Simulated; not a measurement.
# MgO: random displacements

The task, for MgO: compute energies and forces of randomly disturbed cells.

The COD cell was measured well above room temperature, so it is larger than a cold one.

Program: an electronic-structure code. Level of theory: DFT PBEsol, scalar-relativistic, plane waves, PAW. These are calculated values, not measurements.

1 further run of the same task is left out (it didn't finish).

**1. The system as given**

The structure is cubic, space group Fm-3m (No. 225). Conventional cell: a = 4.270 Å, b = 4.270 Å, c = 4.270 Å, α = 90.00°, β = 90.00°, γ = 90.00°. Mg (site symmetry m-3m) is surrounded by 6 O at 2.14 Å. O (site symmetry m-3m) is surrounded by 6 Mg at 2.14 Å.

Structure file:

```
Mg O
1.0
     4.27030    0.00000    0.00000
     0.00000   -4.27030    0.00000
     0.00000    0.00000   -4.27030
Mg O
4 4
Direct
  0.00000 0.50000 0.50000
  0.50000 0.00000 0.50000
  0.50000 0.50000 0.00000
  0.00000 0.00000 0.00000
  0.50000 0.00000 0.00000
  0.00000 0.50000 0.00000
  0.00000 0.00000 0.50000
  0.50000 0.50000 0.50000
```

No relaxation comes first: the listed cell is the starting point.

**2. The reference: the undisturbed cell on the scan's mesh**

Contents of input.yaml:

```yaml
crystal:
  lattice:
    - [4.2703, 0.0, 0.0]
    - [0.0, -4.2703, 0.0]
    - [0.0, 0.0, -4.2703]
  atoms:
    - { symbol: Mg, position: [0.0, 0.5, 0.5] }
    - { symbol: Mg, position: [0.5, 0.0, 0.5] }
    - { symbol: Mg, position: [0.5, 0.5, 0.0] }
    - { symbol: Mg, position: [0.0, 0.0, 0.0] }
    - { symbol: O, position: [0.5, 0.0, 0.0] }
    - { symbol: O, position: [0.0, 0.5, 0.0] }
    - { symbol: O, position: [0.0, 0.0, 0.5] }
    - { symbol: O, position: [0.5, 0.5, 0.5] }
basis:
  ecutwfc: 420
kpoints:
  mp_grid: { grid: [6, 6, 6] }
hamiltonian:
  xc: pbesol
scf:
  occupations: { method: gaussian, width: 0.05 }
output:
  forces: true
  stress: true
  eigenvalues: true
  write_density: true
  write_potential: true
  elf: true
  volumetric_format: npy
```

Launch:

```bash
> dft run input.yaml --threads 2 --pin off --max-ram 5120MiB --backend cpu --events-out ev --progress --plain --runs-dir out
```

The log of the run (excerpt; [...] marks lines left out):

```text
Warning: RAYON_NUM_THREADS=2 ignored (pool sized by the plan → 2); use --threads N
[...]
Pseudopotentials: kind: paw
Pseudopotential: Mg, paw, valence charge 10, recommended cutoff 420 eV (normal), Mg.paw
Pseudopotential: O, paw, valence charge 6, recommended cutoff 420 eV (normal), O.paw
Functional definition: PBEsol
[...]
Crystal: 8 atoms, lattice volume = 77.871 Å³
Basis set: ecut = 420 eV, 1503 PW (Γ), exchange–correlation on 60×60×60 points (8 copies of the dense FFT grid, shifted against one another)
Bands: 40, of which v1, the nominal top of the filled ones, is band 32 counted from 1 (31 counted from 0)
Symmetry: 192 space group operations
Space group: Fm-3m (ITA 225), of the structure as read, at distance tolerance 4.3e-5 Å
[...]
E sigma→0 (E₀):  -9903.429358 eV
Fermi energy:    9.638104 eV
[...]
--- Forces (eV/Å), atoms counted from 1 ---
  atom   1  Mg    -0.00000000    -0.00000000     0.00000000
  atom   2  Mg     0.00000000     0.00000000    -0.00000000
  atom   3  Mg     0.00000000     0.00000000    -0.00000000
  atom   4  Mg    -0.00000000     0.00000000    -0.00000000
  atom   5  O      0.00000000     0.00000000    -0.00000000
  atom   6  O      0.00000000     0.00000000     0.00000000
  atom   7  O      0.00000000     0.00000000     0.00000000
  atom   8  O      0.00000000     0.00000000    -0.00000000
[...]
--- Stress (GPa, compression-positive) ---
       -5.759448      -0.000000      -0.000000
       -0.000000      -5.759448       0.000000
        0.000000      -0.000000      -5.759448
  P = ⅓ Tr σ = -5.7594 GPa (-57.594 kbar)
--- Band table (eV; the first three rows and the last of 20) ---
[...]
```

Wall time 2.3 s (2 threads of Arm Neoverse V1, shared host); peak memory 0.35 GiB.

Density in a lattice plane of the grid's cell (edges 4.27 and 4.27 Å, at 0.000 of the third edge), which holds Mg and O.

Ten even steps from '0' (0.12 e/Å³) to '9' (31.39 e/Å³):
```
752000000011211000000025
220000000001110000000002
000000000000000000000000
000000000000000000000000
000000000000000000000000
000000000000000000000000
000000000000000000000000
110000000002220000000001
211000000025752000000011
221000000137973100000012
211000000025752000000011
110000000002220000000001
000000000000000000000000
000000000000000000000000
000000000000000000000000
000000000000000000000000
000000000000000000000000
220000000001110000000002
752000000011211000000025
973100000012221000000137
```
Columns run along the first of these edges and rows up along the second, over one cell in 24 and 20 even steps from the bottom left corner. Atoms in the plane (fractional): Mg at (0.50, 0.50), Mg at (0.00, 0.00), O at (0.50, 0.00), O at (0.00, 0.50).

ELF in the same plane.

Values, 12 rows by 12 columns:
```
0.39 0.41 0.10 0.33 0.78 0.80 0.67 0.80 0.78 0.33 0.10 0.41
0.17 0.10 0.04 0.20 0.59 0.78 0.82 0.78 0.59 0.20 0.04 0.10
0.35 0.33 0.20 0.10 0.20 0.33 0.35 0.33 0.20 0.10 0.20 0.33
0.82 0.78 0.59 0.20 0.04 0.10 0.17 0.10 0.04 0.20 0.59 0.78
0.67 0.80 0.78 0.33 0.10 0.41 0.39 0.41 0.10 0.33 0.78 0.80
0.21 0.67 0.82 0.35 0.17 0.39 0.18 0.39 0.17 0.35 0.82 0.67
0.67 0.80 0.78 0.33 0.10 0.41 0.39 0.41 0.10 0.33 0.78 0.80
0.82 0.78 0.59 0.20 0.04 0.10 0.17 0.10 0.04 0.20 0.59 0.78
0.35 0.33 0.20 0.10 0.20 0.33 0.35 0.33 0.20 0.10 0.20 0.33
0.17 0.10 0.04 0.20 0.59 0.78 0.82 0.78 0.59 0.20 0.04 0.10
0.39 0.41 0.10 0.33 0.78 0.80 0.67 0.80 0.78 0.33 0.10 0.41
0.18 0.39 0.17 0.35 0.82 0.67 0.21 0.67 0.82 0.35 0.17 0.39
```
Columns run along the first of these edges and rows up along the second, over one cell in 12 and 12 even steps from the bottom left corner. Atoms in the plane (fractional): Mg at (0.50, 0.50), Mg at (0.00, 0.00), O at (0.50, 0.00), O at (0.00, 0.50).

Both are smooth fields of the valence electrons: close to the nuclei they are not physical.

Maxima of ELF outside the ion cores: 0.82 in the shell around O, 0.6 Å from O.

Reference values: F = -9903.4294 eV; pressure -5.76 GPa; largest force 0.000 eV/Å; gap on the mesh 4.25 eV.

**3. Next: random displacements**

All atoms are moved at random with no net shift, in some cells together with a random strain.

**4. Point rms move = 0.225 Å**

Contents of input.yaml:

```yaml
crystal:
  lattice:
    - [4.2349229058, -0.0410448149, -0.0210037258]
    - [0.0410448149, -4.3603791024, -0.0388561645]
    - [0.0210037258, -0.0388561645, -4.2080837446]
  atoms:
    - { symbol: Mg, position: [-0.0028675301, 0.5014502209, 0.4634539808] }
    - { symbol: Mg, position: [0.51027961, 0.0274410929, 0.5243690999] }
    - { symbol: Mg, position: [0.4809206898, 0.5649877501, 0.0051508134] }
    - { symbol: Mg, position: [0.0195437045, -0.0683863852, 0.0030315634] }
    - { symbol: O, position: [0.483173789, -0.0361475139, -0.0530522958] }
    - { symbol: O, position: [0.0162404431, 0.4811726605, 0.0298188172] }
    - { symbol: O, position: [0.0339733623, 0.0094749748, 0.5073733462] }
    - { symbol: O, position: [0.4587359314, 0.5200071999, 0.519854675] }
basis:
  ecutwfc: 420
kpoints:
  mp_grid: { grid: [6, 6, 6] }
hamiltonian:
  xc: pbesol
scf:
  occupations: { method: gaussian, width: 0.05 }
output:
  forces: true
  stress: true
  eigenvalues: true
```

Launch:

```bash
> dft run input.yaml --threads 2 --pin off --max-ram 5120MiB --backend cpu --events-out ev --progress --plain --runs-dir out
```

The log of the run (excerpt; [...] marks lines left out):

```text
Warning: RAYON_NUM_THREADS=2 ignored (pool sized by the plan → 2); use --threads N
[...]
Pseudopotentials: kind: paw
Pseudopotential: Mg, paw, valence charge 10, recommended cutoff 420 eV (normal), Mg.paw
Pseudopotential: O, paw, valence charge 6, recommended cutoff 420 eV (normal), O.paw
Functional definition: PBEsol
[...]
Crystal: 8 atoms, lattice volume = 77.691 Å³
[...]
  atom   5  O      1.39526100    -3.04405802    -3.54180448
  atom   6  O     -1.26944274    -0.31765392     2.09206455
  atom   7  O     -1.96704254     0.53106628     0.73075585
  atom   8  O      2.20053802     0.49283051     1.07258125
[...]
--- Stress (GPa, compression-positive) ---
        2.806642       2.864958       1.014669
        2.864960      10.430380      -4.838350
        1.014668      -4.838350      13.586882
  P = ⅓ Tr σ = 8.9413 GPa (89.413 kbar)
--- Band table (eV; the first three rows and the last of 112) ---
[...]
```

Wall time 16 s (2 threads of Arm Neoverse V1, shared host); peak memory 0.47 GiB.

**5. Variant: basis.precision f64, eigensolver.kind davidson**

input.yaml: that of step 4 with these lines changed.

```diff
@@ -16,2 +16,3 @@
   ecutwfc: 420
+  precision: f64
 kpoints:
@@ -22,5 +23,6 @@
   occupations: { method: gaussian, width: 0.05 }
+  eigensolver: { kind: davidson }
 output:
   forces: true
+  eigenvalues: true
   stress: true
-  eigenvalues: true
```

Launch:

```bash
> dft run input.yaml --threads 2 --pin off --max-ram 5120MiB --backend cpu --events-out ev --progress --plain --runs-dir out
```

The log of the run (excerpt; [...] marks lines left out):

```text
Warning: RAYON_NUM_THREADS=2 ignored (pool sized by the plan → 2); use --threads N
[...]
Pseudopotentials: kind: paw
Pseudopotential: Mg, paw, valence charge 10, recommended cutoff 420 eV (normal), Mg.paw
Pseudopotential: O, paw, valence charge 6, recommended cutoff 420 eV (normal), O.paw
Functional definition: PBEsol
[...]
Crystal: 8 atoms, lattice volume = 77.691 Å³
[...]
  atom   5  O      1.39524566    -3.04404801    -3.54179555
  atom   6  O     -1.26943479    -0.31764429     2.09207694
  atom   7  O     -1.96703825     0.53106480     0.73075460
  atom   8  O      2.20052823     0.49283402     1.07257707
[...]
--- Stress (GPa, compression-positive) ---
        2.806628       2.864969       1.014667
        2.864965      10.430399      -4.838334
        1.014661      -4.838335      13.586900
  P = ⅓ Tr σ = 8.9413 GPa (89.413 kbar)
--- Band table (eV; the first three rows and the last of 112) ---
[...]
```

Run time: 31 s. Hardware: 2 threads of Arm Neoverse V1, shared host; peak memory 0.41 GiB.

```csv
run,ending,energy change,pressure (GPa),gap (eV),force (eV/Å),cycles,time
step 4,converged,0,8.9,3.91,4.93,8,16 s
variant,converged,0.0 meV/atom,8.9,3.91,4.93,8,31 s
```

Energy and cycle count are those of the reference, so the change (arithmetic precision and solver) left the result and the number of cycles as they were. Cost: 31 s against 16 s.

**6. At rms move = 0.349 Å**

Contents of input.yaml:

```yaml
crystal:
  lattice:
    - [4.2703, 0.0, 0.0]
    - [0.0, -4.2703, 0.0]
    - [0.0, 0.0, -4.2703]
  atoms:
    - { symbol: Mg, position: [0.0049427172, 0.5908831305, 0.4574416229] }
    - { symbol: Mg, position: [0.4715746519, -0.0571214651, 0.5450741751] }
    - { symbol: Mg, position: [0.4446431002, 0.5404719998, -0.0654547587] }
    - { symbol: Mg, position: [-0.0211213538, 0.0147823722, 0.0071327585] }
    - { symbol: O, position: [0.4833637417, -0.0020465375, -0.0470573242] }
    - { symbol: O, position: [0.0237608558, 0.4087195068, 0.0445555867] }
    - { symbol: O, position: [0.0864374799, -0.0328767255, 0.4928084502] }
    - { symbol: O, position: [0.5063988072, 0.5371877188, 0.5654994894] }
basis:
  ecutwfc: 420
kpoints:
  mp_grid: { grid: [6, 6, 6] }
hamiltonian:
  xc: pbesol
scf:
  occupations: { method: gaussian, width: 0.05 }
output:
  forces: true
  stress: true
  eigenvalues: true
```

Launch:

```bash
> dft run input.yaml --threads 2 --pin off --max-ram 5120MiB --backend cpu --events-out ev --progress --plain --runs-dir out
```

The log of the run (excerpt; [...] marks lines left out):

```text
[...]
SCF converged after 7 iterations
Free energy (F): -9896.126741 eV
[...]
E sigma→0 (E₀):  -9896.126741 eV
Fermi energy:    9.282933 eV
[...]
--- Forces (eV/Å), atoms counted from 1 ---
  atom   1  Mg    -1.70680328     8.34541620    -0.54070261
  atom   2  Mg     5.13677625    -5.09973412     3.48562742
  atom   3  Mg     0.12380266     2.62282332    -9.23529555
[...]
  atom   5  O      1.36445910    -0.10135575    -4.30404528
  atom   6  O     -0.72926769    -6.53166343     0.61948127
  atom   7  O     -6.36087896    -5.53884583     0.21264092
  atom   8  O      2.28223809     3.52259311     9.10430407
[...]
--- Stress (GPa, compression-positive) ---
       21.196289      -1.613261      -0.093180
       -1.613263      51.804848       2.439679
       -0.093181       2.439680      43.975787
  P = ⅓ Tr σ = 38.9923 GPa (389.923 kbar)
--- Band table (eV; the first three rows and the last of 112) ---
[...]
```

Run time: 15 s. Hardware: 2 threads of Arm Neoverse V1, shared host; peak memory 0.47 GiB.

**7. A further run, with the input changed**

input.yaml: that of step 6 with these lines changed.

```diff
@@ -22,5 +22,6 @@
   occupations: { method: gaussian, width: 0.05 }
+  max_iter: 3
 output:
   forces: true
+  eigenvalues: true
   stress: true
-  eigenvalues: true
```

Launch:

```bash
> dft run input.yaml --threads 2 --pin off --max-ram 5120MiB --backend cpu --events-out ev --progress --plain --runs-dir out
```

The log of the run:

```text
Warning: RAYON_NUM_THREADS=2 ignored (pool sized by the plan → 2); use --threads N
Engine: dft, aarch64-unknown-linux-gnu
Pseudopotentials: kind: paw
Pseudopotential: Mg, paw, valence charge 10, recommended cutoff 420 eV (normal), Mg.paw
Pseudopotential: O, paw, valence charge 6, recommended cutoff 420 eV (normal), O.paw
Functional definition: PBEsol
  exchange = pbesol_x
  correlation = pbesol_c
Crystal: 8 atoms, lattice volume = 77.871 Å³
Basis set: ecut = 420 eV, 1503 PW (Γ), exchange–correlation on 60×60×60 points (8 copies of the dense FFT grid, shifted against one another)
Bands: 40, of which v1, the nominal top of the filled ones, is band 32 counted from 1 (31 counted from 0)
Symmetry: 1 space group operations
Space group: P1 (ITA 1), of the structure as read, at distance tolerance 4.3e-5 Å
k-points: 112 of 216 (time reversal used)
Non-local potential: Mg, projectors of the file, l = 0: 3, l = 1: 2, l = 2: 1
Non-local potential: O, projectors of the file, l = 0: 2, l = 1: 2, l = 2: 1
PAW form: soft (Blöchl's): semilocal exchange-correlation on the pseudo side does not see the compensation charge
PAW frozen core: Mg, regenerated for the run's functional, and the local potential with it (the file was generated under x = pbe(κ = 0.804, μ = 0.2195149727645171), c = pbe(β = 0.06672455060314922))
PAW frozen core: O, regenerated for the run's functional, and the local potential with it (the file was generated under x = pbe(κ = 0.804, μ = 0.2195149727645171), c = pbe(β = 0.06672455060314922))
PAW one-centre angular grid: Mg, 110 points (default); XC on 64 Gauss nodes
PAW one-centre angular grid: O, 110 points (default); XC on 64 Gauss nodes
Initial density: superposition of atomic densities (neutral atoms: chi_scale 0, normalization atom), corrected by the library's trained network
Initial wavefunctions: pseudopotential atomic-orbital guess
Functional: x = pbesol(κ = 0.804, μ = 0.12345679012345678), c = pbesol(β = 0.046)
SCF iter   1: F=—  HF=-9896.168664 eV  |F-HF|=—  |Δ(HF+E_count)|=         —  Δρ=1.53e-2  dr2=1.51e-1  ethr=1.77e-3  ⟨swp⟩=5.6  Hψ=44251  notcnv=0
preconditioner: auto → Resta (q_TF=auto, 2.641 Å⁻¹)  ε∞=3.6  [insulator: Δε(μ)=3.474 eV  Ē_g=14.668 eV  σ=0.050 eV  W_gap=1.00  n_scr=26 (ndim 8)  ℏωp=23.8 eV  f_vac=0.003  D(μ)=0.00/eV (n_scr^D=0)  ε∞_Penn≈3.6]
SCF iter   2: F=—  HF=-9896.131056 eV  |F-HF|=—  |Δ(HF+E_count)|=   3.76e-2  Δρ=4.82e-3  dr2=1.89e-2  ethr=2.36e-4  ⟨swp⟩=5.3  Hψ=27168  notcnv=0
SCF iter   3: F=—  HF=-9896.126803 eV  |F-HF|=—  |Δ(HF+E_count)|=   4.25e-3  Δρ=9.87e-4  dr2=6.87e-4  ethr=2.95e-5  ⟨swp⟩=4.9  Hψ=24458  notcnv=0
Error: did not converge after 3 iterations: dr2 = 6.87e-4 (threshold 1.00e-7), under the density mixer `msr1`, which `scf.mixing.algorithm: auto` chose by the deck's other keys (type `scf.mixing.algorithm: msr1` to keep it); raise `scf.max_iter`, which need not help a stalled SCF, or adjust the mixing (`scf.mixing`) or, under a smearing, its width (`scf.occupations.width`, in either direction: another width is another result); this run sums exchange and correlation on more points than the dense box has (`basis.xc_grid`), where a deck that converges on the dense box may not converge: try another level (where the key is left out runs that use forces, runs that use the stress, dielectric runs by a finite field, finite-displacement phonons, runs of phonons.displacement_patterns under a GGA or a meta-GGA, phonons by method: dfpt, dielectric runs by the response, runs on support functions, runs on PAW files under a meta-GGA or a hybrid on one, runs at kind: all_electron or under a hybrid on a GGA, runs under a text's formulas of a gradient, and runs on PAW files that evaluate rPW86 or Becke's exchange or LYP's correlation can take a finer level, which can go by the root key accuracy; a number is taken as typed), or, where it is served, `1`, the dense box, on which forces and the stress change with where the atoms sit on the grid; a lower level also moves a field's Born charges, by the response (dielectric, § Limitations, in the input reference) or by a finite field; under a meta-GGA, try another mixer (`scf.mixing.algorithm: anderson` or `broyden`); mind that the stability of the state on which such a run converges can go unchecked at the default of `scf.lower_state_search`; see `basis.xc_grid`, Limitations — the other mixer that `auto` picks from is left to try (`scf.mixing.algorithm: broyden`); it can need more iterations, either can converge an SCF that the other leaves open, and the two can end on different states; the input reference at `scf.mixing.algorithm` says more, and from which start to try it
```

Run time: 19 s. Hardware: 2 threads of Arm Neoverse V1, shared host; peak memory 0.44 GiB.

Residual by cycle in both runs. The quantity is the density residual dr2, in eV.

```csv
cycle,this run,step 6
1,0.151,0.148
2,0.0189,0.0194
3,6.9e-4,6.4e-4
4,-,1.6e-5
5,-,2.1e-6
6,-,1.3e-7
7,-,5.0e-9
```

**8. Diagnosis**

The SCF did not converge in 3 cycles. The density residual dr2 fell from 0.151 to 6.9e-4 eV (threshold 1.0e-7) and was still falling. Nothing that it prints is a result.

In the input, scf.max_iter is 3. The limit on iterations ended the loop before it was done.

Remedy: delete scf.max_iter (the default then holds).

**9. rms move = 0.046 Å**

Contents of input.yaml:

```yaml
crystal:
  lattice:
    - [4.2400261498, 0.1230923425, -0.0495345033]
    - [-0.1230923425, -4.3488065764, 0.1675360144]
    - [0.0495345033, 0.1675360144, -4.338134455]
  atoms:
    - { symbol: Mg, position: [-0.0004850065, 0.4942042346, 0.50609893] }
    - { symbol: Mg, position: [0.4948344062, -0.0026204142, 0.4921733186] }
    - { symbol: Mg, position: [0.5099794505, 0.5078686483, -0.0024307289] }
    - { symbol: Mg, position: [-0.0049748012, 0.0062137141, -0.0104764491] }
    - { symbol: O, position: [0.5019828638, -0.0074034808, 0.0070694577] }
    - { symbol: O, position: [-0.0009489344, 0.5040248226, -0.0040463254] }
    - { symbol: O, position: [-0.0069941091, -0.0088503291, 0.5071295116] }
    - { symbol: O, position: [0.5066061307, 0.5065628044, 0.5044822853] }
basis:
  ecutwfc: 420
kpoints:
  mp_grid: { grid: [6, 6, 6] }
hamiltonian:
  xc: pbesol
scf:
  occupations: { method: gaussian, width: 0.05 }
output:
  forces: true
  stress: true
  eigenvalues: true
```

Launch:

```bash
> dft run input.yaml --threads 2 --pin off --max-ram 5120MiB --backend cpu --events-out ev --progress --plain --runs-dir out
```

The log of the run (excerpt; [...] marks lines left out):

```text
Warning: RAYON_NUM_THREADS=2 ignored (pool sized by the plan → 2); use --threads N
[...]
Pseudopotentials: kind: paw
Pseudopotential: Mg, paw, valence charge 10, recommended cutoff 420 eV (normal), Mg.paw
Pseudopotential: O, paw, valence charge 6, recommended cutoff 420 eV (normal), O.paw
Functional definition: PBEsol
[...]
Crystal: 8 atoms, lattice volume = 79.798 Å³
[...]
  atom   5  O     -0.18094040    -0.42816243     0.16850552
  atom   6  O      0.19334236     0.26414485    -0.17111577
  atom   7  O      0.30556165    -0.41952328     0.25637265
  atom   8  O     -0.34563003     0.42767787     0.16822306
[...]
--- Stress (GPa, compression-positive) ---
       -6.577379      -8.144477       4.280711
       -8.144477      -8.920405      10.142431
        4.280711      10.142431      -8.638596
  P = ⅓ Tr σ = -8.0455 GPa (-80.455 kbar)
--- Band table (eV; the first three rows and the last of 112) ---
[...]
```

Run time: 14 s. Hardware: 2 threads of Arm Neoverse V1, shared host; peak memory 0.47 GiB.

**10. rms move = 0.045 Å**

Contents of input.yaml:

```yaml
crystal:
  lattice:
    - [4.1165249075, -0.0855958966, -0.025991568]
    - [0.0855958966, -4.3001784277, -0.0117777888]
    - [0.025991568, -0.0117777888, -4.4010568675]
  atoms:
    - { symbol: Mg, position: [0.0077382898, 0.4931949085, 0.5077106137] }
    - { symbol: Mg, position: [0.4960298296, -0.0067857535, 0.5005981942] }
    - { symbol: Mg, position: [0.4995039018, 0.4944605838, -0.0026198466] }
    - { symbol: Mg, position: [0.0003307159, -0.0028930926, 0.005546091] }
    - { symbol: O, position: [0.5086927032, 0.0080890855, 0.0010165765] }
    - { symbol: O, position: [0.0018405723, 0.5081233693, -0.0089608484] }
    - { symbol: O, position: [-0.0037556238, 0.0076250801, 0.5052026883] }
    - { symbol: O, position: [0.4896196112, 0.4981858189, 0.4915065313] }
basis:
  ecutwfc: 420
kpoints:
  mp_grid: { grid: [6, 6, 6] }
hamiltonian:
  xc: pbesol
scf:
  occupations: { method: gaussian, width: 0.05 }
output:
  forces: true
  stress: true
  eigenvalues: true
```

Launch:

```bash
> dft run input.yaml --threads 2 --pin off --max-ram 5120MiB --backend cpu --events-out ev --progress --plain --runs-dir out
```

The log of the run (excerpt; [...] marks lines left out):

```text
Warning: RAYON_NUM_THREADS=2 ignored (pool sized by the plan → 2); use --threads N
[...]
Pseudopotentials: kind: paw
Pseudopotential: Mg, paw, valence charge 10, recommended cutoff 420 eV (normal), Mg.paw
Pseudopotential: O, paw, valence charge 6, recommended cutoff 420 eV (normal), O.paw
Functional definition: PBEsol
[...]
Crystal: 8 atoms, lattice volume = 77.871 Å³
[...]
  atom   5  O     -0.50397737     0.31455507     0.02270223
  atom   6  O     -0.07463520     0.21342623    -0.23755289
  atom   7  O      0.12792989     0.31297945     0.18139386
  atom   8  O      0.66113159    -0.13781059    -0.18530428
[...]
--- Stress (GPa, compression-positive) ---
        2.469439       5.993529       1.789605
        5.993529      -5.713526      -0.784554
        1.789605      -0.784554      -9.304624
  P = ⅓ Tr σ = -4.1829 GPa (-41.829 kbar)
--- Band table (eV; the first three rows and the last of 112) ---
[...]
```

Run time: 15 s. Hardware: 2 threads of Arm Neoverse V1, shared host; peak memory 0.47 GiB.

[end of part 1 of 2]
